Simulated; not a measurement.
# Co3W: convergence and cost, part 2 of 4

The task, for Co3W: sweep the smearing width on a coarse mesh.

DFT PBE, scalar-relativistic, plane waves, PAW.

## (4) Smearing width on a coarse mesh set to Gaussian 0.05 eV

input.yaml

```yaml
crystal:
  lattice:
    - [5.1199999708, 0.0, 0.0]
    - [-2.5599999854, 4.4340500421, 0.0]
    - [0.0, 0.0, 4.12]
  atoms:
    - { symbol: Co, position: [0.833, 0.666, 0.25], spin: 0.44 }
    - { symbol: Co, position: [0.167, 0.833, 0.75], spin: 0.44 }
    - { symbol: Co, position: [0.334, 0.167, 0.25], spin: 0.44 }
    - { symbol: Co, position: [0.167, 0.334, 0.75], spin: 0.44 }
    - { symbol: Co, position: [0.833, 0.167, 0.25], spin: 0.44 }
    - { symbol: Co, position: [0.666, 0.833, 0.75], spin: 0.44 }
    - { symbol: W, position: [0.3333333333, 0.6666666667, 0.25], spin: -0.15 }
    - { symbol: W, position: [0.6666666667, 0.3333333333, 0.75], spin: -0.15 }
basis:
  ecutwfc: 420
kpoints:
  mp_grid: { grid: [6, 6, 5] }
hamiltonian:
  xc: pbe
scf:
  occupations: { method: gaussian, width: 0.05 }
output:
  forces: true
  stress: true
  eigenvalues: true
  populations: true
magnetization:
  spin_polarized: true
```

On the command line:

```bash
$ dft run input.yaml --threads 2 --pin off --max-ram 5120MiB --backend cpu --events-out ev --progress --plain --runs-dir out
```

What it wrote:

```text
Warning: RAYON_NUM_THREADS=2 ignored (pool sized by the plan → 2); use --threads N
Engine: dft, x86_64-unknown-linux-gnu
Pseudopotentials: kind: paw
Pseudopotential: Co, paw, valence charge 17, recommended cutoff 420 eV (normal), Co.paw
Pseudopotential: W, paw, valence charge 14, recommended cutoff 420 eV (normal), W.paw
Functional definition: PBE
  parameter kappa = 0.804
  parameter beta = 0.06672455060314922
  exchange = pbe_x(kappa = kappa, mu = beta*pi^2/3)
  correlation = pbe_c(beta = beta)
Crystal: 8 atoms, lattice volume = 93.534 Å³
Basis set: ecut = 420 eV, 1843 PW (Γ), exchange–correlation on 72×72×60 points (8 copies of the dense FFT grid, shifted against one another)
Bands: 80, of which v1, the nominal top of the filled ones, is band 65 counted from 1 (64 counted from 0)
Symmetry: 24 space group operations
Space group: P63/mmc (ITA 194), of the structure as read, at distance tolerance 4.5e-5 Å
Magnetic group: BNS 194.263 (UNI 1493), of the structure as read, at distance tolerance 4.5e-5 Å
k-points: 21 of 180
Non-local potential: Co, projectors of the file, l = 0: 3, l = 1: 2, l = 2: 3, l = 3: 1
Non-local potential: W, projectors of the file, l = 0: 3, l = 1: 2, l = 2: 2, l = 3: 1
PAW form: soft (Blöchl's): semilocal exchange-correlation on the pseudo side does not see the compensation charge
PAW one-centre angular grid: Co, 590 points (default); XC on 64 Gauss nodes
PAW one-centre angular grid: W, 590 points (default); XC on 64 Gauss nodes
Initial density: superposition of atomic densities (chi_scale 0.1, normalization cell)
Starting moments: Σ|m| = 2.94 μB on 8 of 8 sites
Initial wavefunctions: pseudopotential atomic-orbital guess
Functional: x = pbe(κ = 0.804, μ = 0.2195149727645171), c = pbe(β = 0.06672455060314922)
SCF iter   1: F=—  HF=-51524.577165 eV  |F-HF|=—  |Δ(HF+E_count)|=         —  Δρ=8.44e-2 (↑8.44e-2 ↓4.14e-2)  dr2=7.91e0  dr2_m=6.33e-1  M=0.804 μB ∫|m|=1.320 μB  β_m=0.30  ethr=3.10e-3  ⟨swp⟩=4.8  Hψ=9555  notcnv=0  defer=21
Mixer restart at iter 1: flushing history
preconditioner: auto → Kerker (q_TF=auto, 2.882 Å⁻¹)  [metal: Δε(μ)=0.025 eV  Ē_g=5.332 eV  σ=0.050 eV  W_gap=0.27  n_scr=32 (ndim 8)  ℏωp=31.2 eV  f_vac=0.000  D(μ)=7.72/eV (n_scr^D=82)]
spin=Collinear: Kerker preconditioning applied to the charge; magnetization (m = ρ↑ − ρ↓) channel mixes plain (no charge-response kernel on spin).
SCF iter   2: F=—  HF=-51521.865077 eV  |F-HF|=—  |Δ(HF+E_count)|=         —  Δρ=2.76e-2 (↑2.76e-2 ↓2.60e-2)  dr2=1.94e0  dr2_m=2.02e-1  M=0.956 μB ∫|m|=1.499 μB  β_m=0.30  ethr=3.10e-3  ⟨swp⟩=2.0  Hψ=5358  notcnv=0  defer=299
Mixer restart at iter 2: flushing history
SCF iter   3: F=—  HF=-51523.603389 eV  |F-HF|=—  |Δ(HF+E_count)|=         —  Δρ=2.27e-2 (↑2.27e-2 ↓1.92e-2)  dr2=1.69e0  dr2_m=9.15e-2  M=1.738 μB ∫|m|=2.511 μB  β_m=0.30  ethr=1.50e-3  ⟨swp⟩=2.0  Hψ=3677  notcnv=0  defer=299
Mixer restart at iter 3: flushing history
SCF iter   4: F=—  HF=-51525.104033 eV  |F-HF|=—  |Δ(HF+E_count)|=    1.50e0  Δρ=2.29e-2 (↑2.29e-2 ↓1.54e-2)  dr2=1.40e0  dr2_m=1.13e-1  M=1.881 μB ∫|m|=2.737 μB  β_m=0.53  ethr=1.30e-3  ⟨swp⟩=2.0  Hψ=3697  notcnv=0  defer=299
SCF iter   5: F=—  HF=-51527.113944 eV  |F-HF|=—  |Δ(HF+E_count)|=    2.01e0  Δρ=6.52e-3 (↑6.52e-3 ↓6.34e-3)  dr2=3.06e-1  dr2_m=8.24e-4  M=1.846 μB ∫|m|=2.924 μB  β_m=0.69  ethr=1.08e-3  ⟨swp⟩=3.0  Hψ=5511  notcnv=0  defer=304
SCF iter   6: F=—  HF=-51527.137444 eV  |F-HF|=—  |Δ(HF+E_count)|=   2.35e-2  Δρ=2.66e-3 (↑2.66e-3 ↓2.10e-3)  dr2=2.89e-2  dr2_m=4.27e-4  M=1.830 μB ∫|m|=2.957 μB  β_m=0.73  ethr=2.35e-4  ⟨swp⟩=2.6  Hψ=5310  notcnv=0  defer=296
SCF iter   7: F=—  HF=-51527.157296 eV  |F-HF|=—  |Δ(HF+E_count)|=   1.99e-2  Δρ=5.56e-3 (↑4.65e-3 ↓5.56e-3)  dr2=6.20e-2  dr2_m=1.99e-4  M=1.837 μB ∫|m|=2.978 μB  β_m=0.73  ethr=2.22e-5  ⟨swp⟩=2.0  Hψ=5080  notcnv=0  defer=296
SCF iter   8: F=—  HF=-51527.165698 eV  |F-HF|=—  |Δ(HF+E_count)|=   8.40e-3  Δρ=9.83e-4 (↑6.38e-4 ↓9.83e-4)  dr2=1.85e-3  dr2_m=9.34e-5  M=1.836 μB ∫|m|=2.981 μB  β_m=0.87  ethr=2.22e-5  ⟨swp⟩=2.0  Hψ=5164  notcnv=0  defer=295
SCF iter   9: F=—  HF=-51527.169978 eV  |F-HF|=—  |Δ(HF+E_count)|=   4.28e-3  Δρ=6.36e-4 (↑6.36e-4 ↓4.95e-4)  dr2=7.72e-4  dr2_m=6.97e-6  M=1.838 μB ∫|m|=2.991 μB  β_m=0.93  ethr=1.42e-6  ⟨swp⟩=2.0  Hψ=6139  notcnv=0  defer=295
SCF iter  10: F=—  HF=-51527.170174 eV  |F-HF|=—  |Δ(HF+E_count)|=   1.96e-4  Δρ=2.51e-4 (↑2.51e-4 ↓1.59e-4)  dr2=2.59e-5  dr2_m=3.32e-5  M=1.838 μB ∫|m|=2.992 μB  β_m=0.97  ethr=5.94e-7  ⟨swp⟩=2.0  Hψ=4517  notcnv=0  defer=295
SCF iter  11: F=—  HF=-51527.170176 eV  |F-HF|=—  |Δ(HF+E_count)|=   2.38e-6  Δρ=7.41e-5 (↑6.87e-5 ↓7.41e-5)  dr2=2.46e-6  dr2_m=3.89e-6  M=1.838 μB ∫|m|=2.995 μB  β_m=0.98  ethr=1.99e-8  ⟨swp⟩=2.0  Hψ=4657  notcnv=0  defer=295
SCF iter  12: F=—  HF=-51527.170176 eV  |F-HF|=—  |Δ(HF+E_count)|=   2.69e-7  Δρ=2.82e-5 (↑1.42e-5 ↓2.82e-5)  dr2=1.62e-6  dr2_m=4.79e-8  M=1.838 μB ∫|m|=2.996 μB  β_m=0.99  ethr=1.89e-9  ⟨swp⟩=2.0  Hψ=4955  notcnv=0  defer=295
SCF iter  13: F=—  HF=-51527.170177 eV  |F-HF|=—  |Δ(HF+E_count)|=   3.56e-7  Δρ=1.16e-5 (↑8.15e-6 ↓1.16e-5)  dr2=3.57e-7  dr2_m=2.69e-9  M=1.838 μB ∫|m|=2.996 μB  β_m=1.00  ethr=1.24e-9  ⟨swp⟩=2.0  Hψ=4182  notcnv=0  defer=295
SCF iter  14: F=—  HF=-51527.170177 eV  |F-HF|=—  |Δ(HF+E_count)|=   7.59e-9  Δρ=2.83e-7 (↑2.83e-7 ↓2.69e-7)  dr2=1.43e-10  dr2_m=2.31e-12  M=1.838 μB ∫|m|=2.996 μB  β_m=1.00  ethr=2.75e-10  ⟨swp⟩=2.0  Hψ=4622  notcnv=0  defer=295
SCF iter  15: F=-51527.170177 eV  HF=-51527.170177 eV  |F-HF|=2.91e-11  |Δ(HF+E_count)|=  3.57e-10  Δρ=1.06e-7 (↑9.01e-8 ↓1.06e-7)  dr2=4.32e-11  dr2_m=1.98e-12  M=1.838 μB ∫|m|=2.996 μB  ethr=1.00e-12  ⟨swp⟩=7.7  Hψ=11609  notcnv=0
SCF 1 converged in 15 iterations: F = -51527.170177 eV  dr2 = 4.32e-11
SCF converged after 15 iterations
Magnetization: 1.8382 μB (65.9191 up, 64.0809 down)
Absolute magnetization: 2.9970 μB (∫|ρ↑−ρ↓|, with the PAW one-centre terms)
Spin contamination: 0.0645 ħ² per cell (⟨S²⟩ above its minimum at these occupations)
Per-site moments (μB) at R_I (Å): [(0.39818563959355535, 1.0451323825841738), (0.39818563959355524, 1.0451323825841738), (0.3981856395935556, 1.0451323825841738), (0.3981856395935554, 1.0451323825841738), (0.3981856395935554, 1.0451323825841738), (0.3981856395935552, 1.0451323825841738), (-0.13908877113800072, 1.0451323825841738), (-0.13908877113800064, 1.0451323825841738)]
Free energy (F): -51527.170177 eV
Harris-Foulkes:  -51527.170177 eV  (|F-HF|=2.91e-11)
Internal energy: -51527.163849 eV  (E = F + TS)
E sigma→0 (E₀):  -51527.167013 eV
Entropy (-TS):   -0.006328 eV (-0.791 meV/atom)
Fermi energy:    20.684536 eV
--- Per-component energies (eV) ---
  E_band       = -1476.164851
  E_kinetic    = 3636.196077
  E_local      = -18584.073012  (includes V_loc(G=0)·N_el)
  E_nonlocal   = 2715.210165
  E_hartree    = 7824.625074
  E_xc         = -1492.804506
  E_vxc        = -1715.455618  (∫ρ·V_xc dr)
  E_paw        = -26211.715471  (= ΣΔE_a)
  E_vpaw       = -3177.293224  (= ΣTr[D̂ρ^β])
  E_aug_tail   = 0.000324  (compensation charges beyond the density's cutoff)
  E_ewald      = -19414.602501
  E_smearing   = -0.006328  (= −TS)
  E_closure    = 0.000000  (closes the sum)
  Σ components = -51527.170177   (vs F -51527.170177, Δ=0.00e0)
--- Forces (eV/Å), atoms counted from 1 ---
  atom   1  Co    -0.00000000     0.74410330     0.00000000
  atom   2  Co    -0.64441236     0.37205165     0.00000000
  atom   3  Co    -0.64441236    -0.37205165    -0.00000000
  atom   4  Co    -0.00000000    -0.74410330    -0.00000000
  atom   5  Co     0.64441236    -0.37205165    -0.00000000
  atom   6  Co     0.64441236     0.37205165     0.00000000
  atom   7  W      0.00000000    -0.00000000     0.00000000
  atom   8  W      0.00000000     0.00000000    -0.00000000
  max |Σ_I F_I| component: 1.11e-16 eV/Å
--- Stress (GPa, compression-positive) ---
       -1.213260       0.000000       0.000000
        0.000000      -1.213260       0.000000
        0.000000       0.000000      -2.958554
  P = ⅓ Tr σ = -1.7950 GPa (-17.950 kbar)
--- Band table (eV; the first three rows and the last of 42) ---
  k-point 0 ↑: bands = ["-74.5303", "-74.5038", "-74.5038", "-74.5014", "-74.4897", "-74.4897", "-53.4574", "-53.4537", "-37.8773", "-37.8726", "-37.8699", "-37.8699", "-37.8476", "-37.8476", "-37.8322", "-37.8120", "-37.8109", "-37.8109", "-37.7478", "-37.7245", "-37.7245", "-37.6985", "-37.6927", "-37.6927", "-37.6884", "-37.6884", "-17.7285", "-17.7285", "-17.6863", "-17.6857", "-17.6857", "-17.6449", "11.4012", "15.2512", "15.7853", "15.7853", "15.8051", "15.8051", "16.0085", "16.0085", "16.2414", "16.2418", "17.1356", "18.3870", "18.4291", "18.6661", "18.6661", "18.6998", "18.6998", "18.7439", "18.7439", "18.8666", "18.8875", "18.8875", "19.0478", "19.1487", "19.1487", "19.1791", "19.1791", "19.5904", "19.5904", "19.5921", "20.5077", "20.5840", "20.6527", "20.9110", "21.7172", "21.7172", "21.9161", "21.9161", "21.9779", "21.9779", "22.7561", "22.7561", "24.4121", "24.4121", "25.1868", "25.5583", "26.0660", "26.0660"]
  k-point 1 ↑: bands = ["-74.5275", "-74.5042", "-74.5025", "-74.5025", "-74.4910", "-74.4910", "-53.4570", "-53.4541", "-37.8825", "-37.8825", "-37.8723", "-37.8711", "-37.8589", "-37.8589", "-37.8250", "-37.8059", "-37.7878", "-37.7878", "-37.7539", "-37.7233", "-37.7233", "-37.7118", "-37.6926", "-37.6926", "-37.6891", "-37.6891", "-17.7235", "-17.7235", "-17.6889", "-17.6889", "-17.6864", "-17.6530", "11.8412", "15.1970", "15.2397", "15.2397", "15.7968", "15.7968", "16.0867", "16.4365", "16.8869", "16.8869", "17.5176", "17.5513", "17.5513", "17.5638", "18.5941", "18.6593", "18.6730", "18.6730", "18.9382", "18.9382", "19.0288", "19.0288", "19.1239", "19.1239", "19.5140", "19.8062", "19.8062", "19.9274", "20.1082", "20.1082", "20.2709", "20.2976", "20.5487", "20.6417", "21.6779", "21.6779", "21.9379", "21.9379", "22.1271", "22.1271", "22.2510", "22.2510", "23.8764", "23.8764", "24.6223", "25.7558", "25.8392", "25.8392"]
  k-point 2 ↑: bands = ["-74.5204", "-74.5114", "-74.4989", "-74.4989", "-74.4945", "-74.4945", "-53.4562", "-53.4551", "-37.8903", "-37.8903", "-37.8796", "-37.8796", "-37.8706", "-37.8680", "-37.7932", "-37.7899", "-37.7700", "-37.7524", "-37.7524", "-37.7478", "-37.7292", "-37.7292", "-37.6923", "-37.6923", "-37.6908", "-37.6908", "-17.7113", "-17.7113", "-17.6980", "-17.6980", "-17.6826", "-17.6700", "13.0397", "14.4992", "15.1296", "15.1296", "15.4830", "15.4830", "16.1133", "16.5462", "17.1718", "17.2291", "17.2291", "17.4042", "17.4042", "17.6504", "18.4043", "18.5085", "18.6548", "18.6548", "18.8000", "18.8000", "19.0551", "19.5028", "19.5028", "19.5941", "19.5941", "19.6979", "19.9749", "19.9749", "20.4755", "20.4755", "20.5758", "20.6095", "20.6124", "21.4153", "21.4153", "21.4511", "21.4511", "21.7167", "22.0378", "22.0378", "22.3049", "22.3049", "23.2269", "23.6900", "23.6900", "24.4287", "24.9369", "24.9369"]
  k-point 20 ↓: bands = ["-74.0184", "-74.0153", "-74.0153", "-74.0095", "-74.0042", "-74.0042", "-53.5314", "-53.5314", "-37.4024", "-37.4024", "-37.3807", "-37.3807", "-37.3636", "-37.3528", "-37.3267", "-37.3171", "-37.2910", "-37.2910", "-37.2738", "-37.2738", "-37.2616", "-37.2616", "-37.2479", "-37.2467", "-37.1982", "-37.1982", "-17.8309", "-17.8309", "-17.8270", "-17.8087", "-17.7591", "-17.7591", "15.0276", "15.0276", "15.2973", "16.1074", "16.2621", "16.2621", "17.1522", "17.1746", "17.3877", "17.3877", "17.6608", "17.6608", "17.9503", "18.0688", "18.0688", "18.2439", "18.4909", "18.4909", "18.6218", "18.6218", "18.7159", "18.8672", "18.8672", "18.9170", "19.5873", "19.6430", "19.6430", "19.8982", "19.9512", "19.9709", "19.9709", "20.2384", "20.8823", "20.8823", "21.3636", "21.3636", "21.7738", "21.7738", "22.0140", "22.1140", "22.6767", "22.6767", "22.8022", "23.5845", "23.5845", "24.2462", "28.0633", "28.0633"]
--- Löwdin populations: 8 sites ---
  site symbol       q [e]    m [muB]
     0     Co     16.7704     0.4014
     1     Co     16.7704     0.4014
     2     Co     16.7704     0.4014
     3     Co     16.7704     0.4014
     4     Co     16.7704     0.4014
     5     Co     16.7704     0.4014
     6      W     13.9396    -0.2273
     7      W     13.9396    -0.2273
  spilling = 0.011525 (of n_electrons = 130.000000)
```

Wall time 53 s (2 threads of AMD EPYC (Zen 3), shared host); peak memory 0.64 GiB.

Result: -6440.8959 eV/atom at zero smearing, pressure -1.80 GPa, largest force 0.744 eV/Å and no gap on the mesh. Site moments in spheres: Co +0.40 (×6), W -0.14 (×2) μB; cell moment 1.84 μB.

(Part 2 of 4 ends here.)
